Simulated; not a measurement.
# ZrH+ (triplet): correlated methods under varied settings, part 2 of 2

Gaussian basis; the settings change from run to run.

## Step 4: BCCD(T) on UHF/def2-SVP

File in.yaml:

```yaml
crystal:
  periodic: [false, false, false]
  atoms:
    - {symbol: Zr, position_ang: [0.000000, 0.000000, 0.000000]}
    - {symbol: H, position_ang: [0.000000, 0.000000, 1.858985]}
basis:
  gaussian: {orbitals: def2-SVP}
total_charge: 1
magnetization: {spin_polarized: true, initial_magnetization: 2}
correlation: {method: bccd_t, electrons: outside_noble_gas, diis_vectors: 12}
accuracy: high
```

Launch:

```sh
> dft run in.yaml --threads 1 --pin off --events-out ev --progress --plain --max-ram 2393MiB
```

Standard output:

```text
Functional definition: HF
  name "HF"
  cite "Fock, Z. Phys. 61, 126 (1930) doi:10.1007/BF01340294"
  parent pbe
  exchange = exact_x
  correlation = 0
681 factors; integrals over basis functions are off by at most 3.1e-9 eV
mean field evaluation 1: about -1271.1182 eV, gradient 1.2e1 eV
mean field evaluation 2: about -1271.1213 eV, gradient 1.2e1 eV
mean field evaluation 4: about -1272.4270 eV, gradient 1.7e0 eV
mean field evaluation 8: about -1272.7345 eV, gradient 8.2e-1 eV
mean field evaluation 16: about -1273.1828 eV, gradient 6.7e-2 eV
mean field evaluation 32: about -1273.2269 eV, gradient 1.5e-1 eV
mean field evaluation 64: about -1272.7564 eV, gradient 8.2e-1 eV
mean field evaluation 96: about -1272.4427 eV, gradient 7.2e-8 eV
mean field evaluation 128: about -1273.0830 eV, gradient 5.5e0 eV
mean field evaluation 160: about -1272.7225 eV, gradient 1.7e-1 eV
mean field evaluation 192: about -1273.0954 eV, gradient 4.5e-1 eV
mean field evaluation 224: about -1273.2609 eV, gradient 1.2e0 eV
mean field evaluation 256: about -1273.2790 eV, gradient 4.3e-1 eV
mean field evaluation 288: about -1273.1829 eV, gradient 1.6e-4 eV
mean field evaluation 320: about -1273.1829 eV, gradient 1.1e-4 eV
mean field evaluation 352: about -1273.0609 eV, gradient 1.2e-1 eV
mean field evaluation 384: about -1273.1801 eV, gradient 1.3e-1 eV
mean field evaluation 416: about -1272.7039 eV, gradient 9.9e-2 eV
mean field evaluation 448: about -1271.2281 eV, gradient 1.8e-2 eV
mean field evaluation 480: about -1272.6945 eV, gradient 2.4e0 eV
mean field evaluation 512: about -1270.7396 eV, gradient 2.2e0 eV
mean field evaluation 544: about -1270.0726 eV, gradient 2.4e-3 eV
mean field evaluation 576: about -1273.2860 eV, gradient 6.5e-4 eV
mean field evaluation 608: about -1273.0618 eV, gradient 4.0e-4 eV
mean field evaluation 640: about -1272.5571 eV, gradient 3.1e0 eV
mean field evaluation 672: about -1272.6587 eV, gradient 8.4e-1 eV
mean field evaluation 704: about -1270.3894 eV, gradient 2.7e0 eV
mean field evaluation 736: about -1270.1467 eV, gradient 9.2e-2 eV
mean field evaluation 768: about -1270.1487 eV, gradient 9.2e-4 eV
mean field evaluation 800: about -1270.1746 eV, gradient 3.5e-4 eV
mean field evaluation 832: about -1270.1788 eV, gradient 3.1e0 eV
mean field evaluation 864: about -1269.7826 eV, gradient 2.4e-2 eV
mean field evaluation 896: about -1269.7601 eV, gradient 8.7e-1 eV
mean field evaluation 928: about -1273.2860 eV, gradient 9.0e-3 eV
mean field evaluation 960: about -1272.7638 eV, gradient 4.5e-1 eV
mean field evaluation 992: about -1273.0618 eV, gradient 1.2e-2 eV
mean field evaluation 1024: about -1270.3612 eV, gradient 6.7e0 eV
mean field evaluation 1056: about -1268.7826 eV, gradient 4.5e-3 eV
mean field evaluation 1088: about -1272.7022 eV, gradient 2.7e-1 eV
mean field evaluation 1120: about -1271.8699 eV, gradient 3.4e0 eV
mean field evaluation 1152: about -1271.5965 eV, gradient 5.5e0 eV
mean field evaluation 1184: about -1266.2565 eV, gradient 8.8e0 eV
mean field evaluation 1216: about -1273.2856 eV, gradient 7.4e-2 eV
mean field evaluation 1248: about -1273.1646 eV, gradient 5.5e-1 eV
mean field evaluation 1280: about -1273.0608 eV, gradient 2.9e-1 eV
mean field evaluation 1312: about -1273.1557 eV, gradient 3.8e-1 eV
mean field evaluation 1344: about -1273.1829 eV, gradient 4.3e-4 eV
mean field evaluation 1376: about -1271.2281 eV, gradient 3.6e-2 eV
mean field evaluation 1408: about -1271.2933 eV, gradient 2.5e0 eV
mean field evaluation 1440: about -1270.6374 eV, gradient 1.5e0 eV
mean field evaluation 1472: about -1270.5448 eV, gradient 2.0e0 eV
mean field evaluation 1504: about -1270.6371 eV, gradient 2.4e-1 eV
mean field evaluation 1536: about -1270.2947 eV, gradient 1.1e0 eV
mean field evaluation 1568: about -1268.4021 eV, gradient 8.2e-4 eV
mean field evaluation 1600: about -1273.2860 eV, gradient 2.2e-2 eV
mean field evaluation 1632: about -1273.2858 eV, gradient 2.6e-2 eV
mean field evaluation 1664: about -1273.0618 eV, gradient 4.4e-4 eV
mean field evaluation 1696: about -1273.1829 eV, gradient 1.8e-2 eV
mean field evaluation 1728: about -1272.7051 eV, gradient 1.1e-1 eV
mean field evaluation 1760: about -1273.2860 eV, gradient 5.3e-3 eV
mean field evaluation 1792: about -1270.7142 eV, gradient 9.4e-1 eV
mean field evaluation 1824: about -1270.0299 eV, gradient 6.2e-1 eV
mean field evaluation 1856: about -1270.6396 eV, gradient 1.2e-4 eV
mean field -1273.28602851 eV, -46.7923984833 hartree, gradient 1.5e-8 eV, S^2 2.029406; 41 other end points of the search recorded, 0 dependent functions left out
determinant -1273.28602851 eV, -46.7923984833 hartree, with singles and doubles -1274.50542381 eV, -46.8372104343 hartree
determinant -1273.23301202 eV, -46.7904501634 hartree, with singles and doubles -1274.42578422 eV, -46.8342837333 hartree
determinant -1273.18289573 eV, -46.7886084238 hartree, with singles and doubles -1274.39347624 eV, -46.8330964370 hartree
determinant -1273.06177079 eV, -46.7841571642 hartree, with singles and doubles -1274.33691245 eV, -46.8310177561 hartree
determinant -1272.72070408 eV, -46.7716231940 hartree, with singles and doubles -1274.08456622 eV, -46.8217442031 hartree
determinant -1272.70432694 eV, -46.7710213452 hartree, with singles and doubles -1274.06004802 eV, -46.8208431757 hartree
determinant -1272.44271117 eV, -46.7614071428 hartree, with singles and doubles -1273.84219186 eV, -46.8128371095 hartree
determinant -1271.22813454 eV, -46.7167722751 hartree, with singles and doubles -1272.31597704 eV, -46.7567497494 hartree
determinant -1270.72798792 eV, -46.6983922258 hartree, with singles and doubles -1271.28793695 eV, -46.7189699731 hartree
determinant -1270.63958588 eV, -46.6951435107 hartree, with singles and doubles -1271.22374423 eV, -46.7166109340 hartree
determinant -1270.46417617 eV, -46.6886973227 hartree, with singles and doubles -1271.60103196 eV, -46.7304760024 hartree
determinant -1270.44618019 eV, -46.6880359826 hartree, with singles and doubles -1271.65846248 eV, -46.7325865352 hartree
determinant -1270.37322078 eV, -46.6853547738 hartree, with singles and doubles -1271.20224757 eV, -46.7158209464 hartree
determinant -1270.21283064 eV, -46.6794605449 hartree, with singles and doubles -1270.84436285 eV, -46.7026689254 hartree
determinant -1270.20227427 eV, -46.6790726055 hartree, with singles and doubles -1271.06609582 eV, -46.7108174618 hartree
determinant -1270.17464946 eV, -46.6780574123 hartree, with singles and doubles -1271.06625515 eV, -46.7108233171 hartree
determinant -1270.14870562 eV, -46.6771039937 hartree, with singles and doubles -1271.05624067 eV, -46.7104552919 hartree
determinant -1270.09268743 eV, -46.6750453632 hartree, with singles and doubles -1270.98609593 eV, -46.7078775200 hartree
determinant -1270.07263407 eV, -46.6743084161 hartree, with singles and doubles -1270.99789942 eV, -46.7083112902 hartree
determinant -1269.84322051 eV, -46.6658776229 hartree, with singles and doubles -1270.98190824 eV, -46.7077236254 hartree
determinant -1273.28602851 eV, -46.7923984833 hartree, with singles and doubles -1274.50378076 eV, -46.8371500532 hartree
determinant -1273.23301202 eV, -46.7904501634 hartree, with singles and doubles -1274.42841300 eV, -46.8343803392 hartree
determinant -1273.18289573 eV, -46.7886084238 hartree, with singles and doubles -1274.39865778 eV, -46.8332868549 hartree
determinant -1273.06177079 eV, -46.7841571642 hartree, with singles and doubles -1274.35789115 eV, -46.8317887090 hartree
determinant -1272.72070408 eV, -46.7716231940 hartree, with singles and doubles -1274.14158867 eV, -46.8238397393 hartree
determinant -1272.70432694 eV, -46.7710213452 hartree, with singles and doubles -1274.15882647 eV, -46.8244732167 hartree
determinant -1272.44271117 eV, -46.7614071428 hartree, with singles and doubles -1273.83855102 eV, -46.8127033111 hartree
determinant -1271.22813454 eV, -46.7167722751 hartree, with singles and doubles -1272.31433552 eV, -46.7566894247 hartree
determinant -1270.72798792 eV, -46.6983922258 hartree, with singles and doubles -1271.29097603 eV, -46.7190816573 hartree
determinant -1270.63958588 eV, -46.6951435107 hartree, with singles and doubles -1271.22318693 eV, -46.7165904537 hartree
determinant -1270.46417617 eV, -46.6886973227 hartree, with singles and doubles -1271.60313354 eV, -46.7305532340 hartree
determinant -1270.44618019 eV, -46.6880359826 hartree, with singles and doubles -1271.65701821 eV, -46.7325334590 hartree
determinant -1270.37322078 eV, -46.6853547738 hartree, with singles and doubles -1271.18973978 eV, -46.7153612934 hartree
determinant -1270.21283064 eV, -46.6794605449 hartree, with singles and doubles -1270.84532130 eV, -46.7027041478 hartree
determinant -1270.20227427 eV, -46.6790726055 hartree, with singles and doubles -1271.04948779 eV, -46.7102071280 hartree
determinant -1270.17464946 eV, -46.6780574123 hartree, with singles and doubles -1271.06168774 eV, -46.7106554679 hartree
determinant -1270.14870562 eV, -46.6771039937 hartree, with singles and doubles -1271.04808074 eV, -46.7101554197 hartree
determinant -1270.09268743 eV, -46.6750453632 hartree, with singles and doubles -1270.96797359 eV, -46.7072115362 hartree
determinant -1270.07263407 eV, -46.6743084161 hartree, with singles and doubles -1270.99938300 eV, -46.7083658108 hartree
determinant -1269.84322051 eV, -46.6658776229 hartree, with singles and doubles -1270.99202606 eV, -46.7080954484 hartree
4 core orbitals not correlated: weight in the atoms' cores, before any rotation towards them, 0.999 or more for the frozen orbitals, at most 0.000 for the correlated occupied ones
reference -1273.28602851 eV, -46.7923984833 hartree; 3, 1 occupied and 29, 31 virtual orbitals, 681 factors
second order -0.89394311 eV of doubles, -0.00000000 eV of singles
cycle   1  -1.21862607 eV  change   -8.7e-4 eV  update   4.7e-3
cycle   2  -1.21701010 eV  change    1.6e-3 eV  update   2.0e-3
cycle   3  -1.21689274 eV  change    1.2e-4 eV  update   1.1e-3
cycle   4  -1.21699343 eV  change   -1.0e-4 eV  update   4.8e-4
cycle   5  -1.21718991 eV  change   -2.0e-4 eV  update   2.0e-4
cycle   6  -1.21721945 eV  change   -3.0e-5 eV  update   9.6e-5
cycle   7  -1.21723636 eV  change   -1.7e-5 eV  update   4.8e-5
cycle   8  -1.21724817 eV  change   -1.2e-5 eV  update   2.0e-5
cycle   9  -1.21724710 eV  change    1.1e-6 eV  update   6.8e-6
cycle  10  -1.21724638 eV  change    7.2e-7 eV  update   3.3e-6
cycle  11  -1.21724602 eV  change    3.6e-7 eV  update   2.4e-6
cycle  12  -1.21724551 eV  change    5.1e-7 eV  update   2.0e-6
cycle  13  -1.21724499 eV  change    5.2e-7 eV  update   1.8e-6
cycle  14  -1.21724557 eV  change   -5.8e-7 eV  update   1.4e-6
cycle  15  -1.21724570 eV  change   -1.3e-7 eV  update   8.9e-7
cycle  16  -1.21724573 eV  change   -2.9e-8 eV  update   4.7e-7
cycle  17  -1.21724562 eV  change    1.1e-7 eV  update   2.6e-7
cycle  18  -1.21724562 eV  change   -1.7e-9 eV  update   2.0e-7
cycle  19  -1.21724560 eV  change    1.9e-8 eV  update   1.5e-7
cycle  20  -1.21724563 eV  change   -2.4e-8 eV  update   1.2e-7
cycle  21  -1.21724565 eV  change   -2.3e-8 eV  update   9.5e-8
cycle  22  -1.21724564 eV  change    1.3e-8 eV  update   7.8e-8
cycle  23  -1.21724561 eV  change    2.5e-8 eV  update   6.8e-8
cycle  24  -1.21724561 eV  change    6.4e-9 eV  update   6.3e-8
cycle  25  -1.21724558 eV  change    2.6e-8 eV  update   7.1e-8
cycle  26  -1.21724556 eV  change    1.9e-8 eV  update   6.0e-8
cycle  27  -1.21724555 eV  change    1.0e-8 eV  update   5.6e-8
cycle  28  -1.21724554 eV  change    6.4e-9 eV  update   5.2e-8
cycle  29  -1.21724554 eV  change   9.3e-10 eV  update   4.5e-8
cycle  30  -1.21724556 eV  change   -1.3e-8 eV  update   3.3e-8
cycle  31  -1.21724556 eV  change   -3.6e-9 eV  update   1.7e-8
cycle  32  -1.21724556 eV  change  -3.2e-10 eV  update   8.2e-9
cycle  33  -1.21724556 eV  change   4.6e-10 eV  update   4.7e-9
cycle  34  -1.21724556 eV  change  -3.5e-10 eV  update   3.4e-9
cycle  35  -1.21724556 eV  change   6.1e-10 eV  update   2.3e-9
cycle  36  -1.21724556 eV  change   8.3e-11 eV  update   1.3e-9
cycle  37  -1.21724556 eV  change  -3.0e-11 eV  update  8.2e-10
cycle  38  -1.21724556 eV  change  -1.1e-10 eV  update  4.2e-10
perturbative correction -0.01855645 eV, -0.0006819371 hartree
Total energy: -1274.52183052 eV, -46.8378133696 hartree
```

Run time: 11 s. Hardware: 1 thread of Arm Neoverse V1, shared host.

From the report: ⟨S²⟩ of the determinant 2.029 (pure triplet: 2.00); correlation -1.2358 eV; largest double amplitude 0.04.

## Step 5: The runs in one table

 † marks a result that the program doubts.

```csv
level,correlated,functions,energy (eV),time
CCSDT(Q)/B/def2-SVP (on B3LYP orbitals) †,outside noble gas,36,-1274.3631,11 s
CCSD(T) on UHF/def2-mTZVP,all,36,-1278.2543,14 s
BCCD(T) on UHF/def2-SVP,outside noble gas,36,-1274.5218,11 s
```

## Step 6: Summary of results

What follows sums up all 2 parts.

```
quantity                            value
    runs                                3
quickest    BCCD(T) on UHF/def2-SVP, 11 s
 slowest  CCSD(T) on UHF/def2-mTZVP, 14 s
```

Total energies in different bases, with other cores or another treatment of relativity can't be set against each other. The times lie within a factor of two.
